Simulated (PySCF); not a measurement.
# diacetone alcohol (C₆H₁₂O₂): NMR shifts and electronic excitations in gas and solvents, part 2 of 2

PySCF 2.14.0. Atoms count from 0. Earlier steps stand in the parts before.

## (5) Ultraviolet spectrum: PBE0/def2-SVPD

What the job is given:

```
{"job": {"kind": "uv", "xc": "PBE0", "basis": "def2-SVPD", "dynamic": true, "nstates": 6, "ntriplets": 0}, "charge": 0, "multiplicity": 1}
C      2.771415     0.118378    -0.714580
C      1.393228    -0.479893    -0.668070
O      1.008657    -1.239501    -1.534520
C      0.523862    -0.109425     0.512149
C     -0.992777    -0.210746     0.259684
C     -1.740291     0.038358     1.561136
C     -1.425836     0.802555    -0.803482
O     -1.323007    -1.517698    -0.143690
H      3.279020     0.006100     0.256020
H      3.360721    -0.349919    -1.512342
H      2.688283     1.200882    -0.906565
H      0.792942    -0.820432     1.315663
H      0.802741     0.890282     0.882763
H     -1.433132    -0.695349     2.321009
H     -1.556263     1.052064     1.946978
H     -2.819967    -0.083409     1.391104
H     -1.211351     1.837921    -0.495038
H     -2.507606     0.706845    -0.976173
H     -0.916293     0.610691    -1.759837
H     -0.723791    -1.724832    -0.879355
```

Level: TDDFT PBE0/def2-SVPD, vertical, gas phase, core orbitals frozen in the response.

The log of the run:

```text
coarse grid: 16128 points
cycle   1  E = -385.3665876225  dE =  8.572e-01  |g| = 9.442e-01  |ddm| = 1.131e+01
cycle   2  E = -384.9572669141  dE =  4.093e-01  |g| = 1.731e+00  |ddm| = 4.290e+00
cycle   3  E = -385.5386656751  dE = -5.814e-01  |g| = 2.469e-01  |ddm| = 3.124e+00
cycle   4  E = -385.5511891678  dE = -1.252e-02  |g| = 7.347e-02  |ddm| = 5.252e-01
cycle   5  E = -385.5520229593  dE = -8.338e-04  |g| = 2.959e-02  |ddm| = 1.355e-01
cycle   6  E = -385.5522012473  dE = -1.783e-04  |g| = 4.337e-03  |ddm| = 7.464e-02
cycle   7  E = -385.5522049024  dE = -3.655e-06  |g| = 1.038e-03  |ddm| = 1.339e-02
final grid: 154128 points
cycle   8  E = -385.6203785720  dE = -5.557e-05  |g| = 1.381e-02  |ddm| = 4.565e-01
cycle   9  E = -385.6202970155  dE =  8.156e-05  |g| = 2.464e-02  |ddm| = 1.021e-01
cycle  10  E = -385.6204172728  dE = -1.203e-04  |g| = 2.924e-03  |ddm| = 4.385e-02
cycle  11  E = -385.6204190524  dE = -1.780e-06  |g| = 4.220e-04  |ddm| = 6.376e-03
cycle  12  E = -385.6204190804  dE = -2.799e-08  |g| = 2.028e-04  |ddm| = 1.373e-03
cycle  13  E = -385.6204190886  dE = -8.227e-09  |g| = 3.939e-05  |ddm| = 6.437e-04
cycle  14  E = -385.6204190890  dE = -3.328e-10  |g| = 1.180e-05  |ddm| = 1.362e-04
converged SCF energy = -385.6204190890

Static polarisability (au): isotropic 81.026, principal 72.120 79.530 91.429

Singlet excitations
state   eV       nm        f      main configurations
  1   4.4512    278.5   0.00011   H->L 0.68, H-1->L 0.28
  2   5.4805    226.2   0.00191   H-1->L 0.69, H->L 0.30
  3   6.8191    181.8   0.03015   H->L+1 0.88, H-1->L+1 0.10
  4   6.9988    177.2   0.02434   H-1->L+1 0.82, H->L+1 0.10
  5   7.0215    176.6   0.00454   H-2->L 0.92
  6   7.7554    159.9   0.00528   H->L+2 0.75, H-3->L 0.14
```

Wall time 1.9 min (1 thread of Arm Neoverse N1, shared host); peak memory 1 GiB.

Frontier orbitals and where they lie:

```csv
orbital,eV,atoms
HOMO−3,-9.87,"C6 19 %, C5 13 %, O7 10 %"
HOMO−2,-9.29,"O7 29 %, C4 15 %, O2 11 %"
HOMO−1,-7.67,"O7 42 %, O2 18 %, C6 9 %"
HOMO,-7.55,"O2 32 %, O7 28 %, C3 11 %"
LUMO,-0.93,"C1 40 %, O2 32 %, C0 7 %"
LUMO+1,0.33,"C0 17 %, H12 10 %, C3 10 %"
LUMO+2,1.13,"C0 16 %, C5 13 %, H14 9 %"
```

With each of the 6 states as a Gaussian band of 0.4 eV half-width at 1/e, the curve within the window shown has maxima at 226 nm (ε 77), 180 nm (ε 2,300) L/(mol cm). Beyond the last state computed it falls off for lack of states. The curve at chosen wavelengths:

(nm, ε (L/mol/cm)): (154, 123), (161, 273), (167, 607), (174, 1746), (181, 2230), (188, 1320), (194, 510), (201, 108), (208, 32), (214, 43), (221, 70), (228, 77), (235, 60), (241, 39), (248, 19), (255, 9), (262, 5), (268, 4), (275, 5), (282, 4), (288, 4), (295, 3), (302, 2), (309, 1), (315, 1), (322, 0)

Further results of this job:

```csv
property,computed,measured
dipole moment (D),3.96,3.24
polarisability (Å³),12.01,–
HOMO–LUMO gap (eV),6.62,–
−ε(HOMO) (eV),7.55,–
C6 with itself (au),2985,–
```

Measured: unstated (gas or solution; conformer average); Muller, Mokrushina, Arlt, J. Chem. Eng. Data 57 (2012) 1231, supporting information.

## (6) TDDFT and polarisability: PBE0/def2-SVPD in benzene

Same as in step 5 but for these lines:

```diff
@@ -1,2 +1,2 @@
-{"job": {"kind": "uv", "xc": "PBE0", "basis": "def2-SVPD", "dynamic": true, "nstates": 6, "ntriplets": 0}, "charge": 0, "multiplicity": 1}
+{"job": {"kind": "uv", "xc": "PBE0", "basis": "def2-SVPD", "solvent": "benzene", "nstates": 6, "ntriplets": 0}, "charge": 0, "multiplicity": 1}
 C      2.771415     0.118378    -0.714580
```

Method: TDDFT PBE0/def2-SVPD, vertical, IEF-PCM benzene (non-equilibrium linear response), core orbitals frozen in the response.

The log of the run:

```text
coarse grid: 16128 points
cycle   1  E = -385.3799913974  dE =  8.441e-01  |g| = 9.296e-01  |ddm| = 1.133e+01
cycle   2  E = -385.0360840210  dE =  3.439e-01  |g| = 1.631e+00  |ddm| = 3.843e+00
cycle   3  E = -385.5462401864  dE = -5.102e-01  |g| = 2.254e-01  |ddm| = 2.646e+00
cycle   4  E = -385.5566611334  dE = -1.042e-02  |g| = 6.482e-02  |ddm| = 4.621e-01
cycle   5  E = -385.5573093969  dE = -6.483e-04  |g| = 2.624e-02  |ddm| = 1.194e-01
cycle   6  E = -385.5574487133  dE = -1.393e-04  |g| = 3.760e-03  |ddm| = 6.621e-02
cycle   7  E = -385.5574514238  dE = -2.711e-06  |g| = 8.810e-04  |ddm| = 1.181e-02
final grid: 154128 points
cycle   8  E = -385.6256118224  dE = -5.705e-05  |g| = 1.346e-02  |ddm| = 4.561e-01
cycle   9  E = -385.6255420693  dE =  6.975e-05  |g| = 2.323e-02  |ddm| = 9.873e-02
cycle  10  E = -385.6256489494  dE = -1.069e-04  |g| = 2.670e-03  |ddm| = 4.104e-02
cycle  11  E = -385.6256504148  dE = -1.465e-06  |g| = 3.936e-04  |ddm| = 5.722e-03
cycle  12  E = -385.6256504381  dE = -2.328e-08  |g| = 2.004e-04  |ddm| = 1.315e-03
cycle  13  E = -385.6256504460  dE = -7.952e-09  |g| = 3.448e-05  |ddm| = 5.920e-04
cycle  14  E = -385.6256504463  dE = -2.582e-10  |g| = 1.053e-05  |ddm| = 1.264e-04
converged SCF energy = -385.6256504463

Static polarisability (au): isotropic 91.809, principal 82.008 91.648 101.772

Singlet excitations
state   eV       nm        f      main configurations
  1   4.5061    275.1   0.00012   H->L 0.91
  2   5.6488    219.5   0.00301   H-1->L 0.92
  3   6.9434    178.6   0.04299   H->L+1 0.95
  4   7.1231    174.1   0.00879   H-2->L 0.94
  5   7.1932    172.4   0.03721   H-1->L+1 0.93
  6   7.8329    158.3   0.01825   H->L+2 0.54, H-3->L 0.38
```

Run time: 96 s. Hardware: 1 thread of Arm Neoverse N1, shared host; peak memory 1.1 GiB.

Key values: HOMO -7.53 eV, LUMO -0.83 eV; lowest singlet 4.51 eV.

## (7) Excited states and response: PBE0/def2-SVPD in dimethylsulfoxide

Same as in step 6 but for these lines:

```diff
@@ -1,2 +1,2 @@
-{"job": {"kind": "uv", "xc": "PBE0", "basis": "def2-SVPD", "solvent": "benzene", "nstates": 6, "ntriplets": 0}, "charge": 0, "multiplicity": 1}
+{"job": {"kind": "uv", "xc": "PBE0", "basis": "def2-SVPD", "solvent": "dimethylsulfoxide", "nstates": 6, "ntriplets": 0}, "charge": 0, "multiplicity": 1}
 C      2.771415     0.118378    -0.714580
```

Level: TDDFT PBE0/def2-SVPD, vertical, IEF-PCM dimethylsulfoxide (non-equilibrium linear response), core orbitals frozen in the response.

The log of the run:

```text
coarse grid: 16128 points
cycle   1  E = -385.3948804979  dE =  8.295e-01  |g| = 9.156e-01  |ddm| = 1.136e+01
cycle   2  E = -385.1045769953  dE =  2.903e-01  |g| = 1.541e+00  |ddm| = 3.471e+00
cycle   3  E = -385.5552748899  dE = -4.507e-01  |g| = 2.033e-01  |ddm| = 2.286e+00
cycle   4  E = -385.5637254767  dE = -8.451e-03  |g| = 5.716e-02  |ddm| = 4.049e-01
cycle   5  E = -385.5642304092  dE = -5.049e-04  |g| = 2.342e-02  |ddm| = 1.072e-01
cycle   6  E = -385.5643404014  dE = -1.100e-04  |g| = 3.221e-03  |ddm| = 5.780e-02
cycle   7  E = -385.5643423713  dE = -1.970e-06  |g| = 7.544e-04  |ddm| = 1.054e-02
final grid: 154128 points
cycle   8  E = -385.6324894275  dE = -5.831e-05  |g| = 1.315e-02  |ddm| = 4.544e-01
cycle   9  E = -385.6324305605  dE =  5.887e-05  |g| = 2.188e-02  |ddm| = 9.519e-02
cycle  10  E = -385.6325251570  dE = -9.460e-05  |g| = 2.434e-03  |ddm| = 3.847e-02
cycle  11  E = -385.6325263671  dE = -1.210e-06  |g| = 3.662e-04  |ddm| = 5.186e-03
cycle  12  E = -385.6325263860  dE = -1.891e-08  |g| = 2.020e-04  |ddm| = 1.276e-03
cycle  13  E = -385.6325263941  dE = -8.047e-09  |g| = 2.889e-05  |ddm| = 5.387e-04
cycle  14  E = -385.6325263942  dE = -1.784e-10  |g| = 9.779e-06  |ddm| = 1.126e-04
converged SCF energy = -385.6325263942

Static polarisability (au): isotropic 108.752, principal 98.943 111.907 115.406

Singlet excitations
state   eV       nm        f      main configurations
  1   4.5873    270.3   0.00012   H->L 0.95
  2   5.8608    211.5   0.00380   H-1->L 0.97
  3   7.0614    175.6   0.05363   H->L+1 0.95
  4   7.2376    171.3   0.00848   H-2->L 0.94
  5   7.3908    167.8   0.04610   H-1->L+1 0.93
  6   7.8934    157.1   0.03539   H-3->L 0.52, H->L+2 0.39
```

Wall time 95 s (1 thread of Arm Neoverse N1, shared host); peak memory 1.1 GiB.

Key values: HOMO -7.52 eV, LUMO -0.74 eV; lowest singlet 4.59 eV.

## (8) Run by run: NMR shifts

Shifts (ppm) of some atoms, chosen among heavy atoms and hydrogens apart, means over like atoms, with basis size and wall time:

```csv
run,C1,C4,C0,H11,H8,O2,O7,functions,time
PBE0/pcSseg-1 in benzene,223.2,69.1,34.6,2.31,2.25,631.6,76.6,196,58 s
PBE0/pcSseg-1 in dimethylsulfoxide,227.4,70.1,35.7,2.51,2.36,610.6,78.4,196,54 s
```

The continuum's effect on the ground state:

```csv
solvent,ε,polarisation energy (Eh),μ (D)
benzene,2.27,-0.0054,4.38
dimethylsulfoxide,46.83,-0.0139,5.18
```

## (9) Side by side: electronic excitations

Excitations and ground-state properties, with basis size and wall time:

```csv
run,lowest singlet (eV),brightest (eV),f,gap (eV),α (Å³),μ (D),functions,time
PBE0/def2-SVPD,4.45,6.82,0.030,6.62,12.01,3.96,262,1.9 min
PBE0/def2-SVPD in benzene,4.51,6.94,0.043,6.70,13.60,4.56,262,96 s
PBE0/def2-SVPD in dimethylsulfoxide,4.59,7.06,0.054,6.79,16.12,5.49,262,95 s
```

The continuum's effect on the ground state:

```csv
solvent,ε,polarisation energy (Eh),μ (D)
benzene,2.27,-0.0057,4.56
dimethylsulfoxide,46.83,-0.0150,5.49
```

## (10) Outcome

The summary covers parts 1 to 2.

| quantity | value |
| --- | --- |
| point group | C1 |
| rotational constants (main isotopes) | 3.50, 1.33, 1.23 GHz |
| 13C shifts against TMS (PBE0/pcSseg-1, benzene, means over atoms taken as alike) | 223.2, 69.1, 54.2, 34.6, 30.5 ppm |
| 1H shifts against TMS (PBE0/pcSseg-1, benzene, means over atoms taken as alike) | 4.48, 2.31, 2.25, 1.09 ppm |
| 17O shifts against H2O (PBE0/pcSseg-1, benzene) | 631.6, 76.6 ppm |
| lowest singlet (PBE0/def2-SVPD) | 4.45 eV (279 nm), f = 0.000 |
| brightest single state of those computed | state 3, 6.82 eV, f = 0.030 |
| range of the shift of O2 | 610.6 to 631.6 ppm |
| range of the lowest singlet | 4.45 to 4.59 eV |

In words: Over 9 steps the energy fell by 0.187 eV; of the close pairs, C3–C4 changed most, 1.589 to 1.541 Å. No frequency check was run at this level, so the end point may be a saddle. C1 (ketone carbonyl carbon) lies farthest downfield among carbon, at 223.2 ppm; low-lying n→π* states of the double bond to the heteroatom give a large paramagnetic term (-289 ppm). At PBE0/pcSseg-1: The widest tensor belongs to O2: span 1176 ppm, with a paramagnetic part of -698 ppm. The lowest singlet, at 4.45 eV, is HOMO→LUMO 0.68, HOMO−1→LUMO 0.28 and is dark; of the 6 states computed, the strongest absorption comes from state 3 at 6.82 eV. The dipole moment, 3.96 D, compares with 3.24 D measured (one conformer here). Across the 2 runs the shift of O2 moves most, between 610.6 (PBE0/pcSseg-1 in dimethylsulfoxide) and 631.6 ppm (PBE0/pcSseg-1 in benzene). The continuum holds electrostatics alone: no hydrogen bonds to the solvent, and the gas-phase geometry is kept. The lowest singlet runs from 4.45 eV (PBE0/def2-SVPD) to 4.59 eV (PBE0/def2-SVPD in dimethylsulfoxide), while the orbital gap spans 6.62 to 6.79 eV. The lowest state need not be the same one in every run.
